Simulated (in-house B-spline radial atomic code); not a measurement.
# Po¹⁰⁺: ionisation energy by several methods

An exercise on one series of results from a longer session: the logs are not shown, and one member is left open.

The numbers are computed with in-house B-spline radial atomic code version 1 (non-relativistic, several functionals, spin-polarised, exact exchange averaged over the configuration; spherical all-electron atom at the radial basis limit), except any that are marked as measured or tabulated.

**The system**

| Property | Result |
| --- | --- |
| element | polonium (Z = 84) |
| charge | +10 |
| electrons | 74 |
| configuration | [Xe] 4f14 5d6 |
| nucleus | point |

Outer shells as boxes (Hund's rule):

[Xe] 4f14 5d6
```
[Xe] core
4f [↑↓][↑↓][↑↓][↑↓][↑↓][↑↓][↑↓]
5d [↑↓][↑ ][↑ ][↑ ][↑ ]
```

Where spins are not typed, each open shell is filled with up spins first.

The first run:

The run's settings:

```ini
Z = 84
electrons = 74.0
configuration = [Xe] 4f14 5d6
hamiltonian = nr
method = b3lyp
spin_polarised = True
exact_exchange = averaged over the configuration
```

Command:

```console
> python run_scf.py task.json out
```

The settings of every run stand in task.json; they run in order.

Among the steps run: B3LYP; HSE06; LC-ωPBE; B97-1; M06-2X; PBE0.

One table of the session follows, with a row left open; its other results are not shown here.

```
 method  ΔSCF (eV)
  B3LYP     189.80
  B97-1     189.86
 M06-2X     190.95
   PBE0          ?
  HSE06     189.54
LC-ωPBE     189.61
```

Estimate the missing values for PBE0.

The run gave: ΔSCF (eV): 189.66. In the column «ΔSCF (eV)» it lies between LC-ωPBE (189.61) and B3LYP (189.80).

To keep in mind: These runs leave out relativity, which matters at this nuclear charge.

Cost: 6 timed runs behind this needed 0.73 to 2.1 s of wall time each (median 0.88 s), on one thread (processor not recorded).
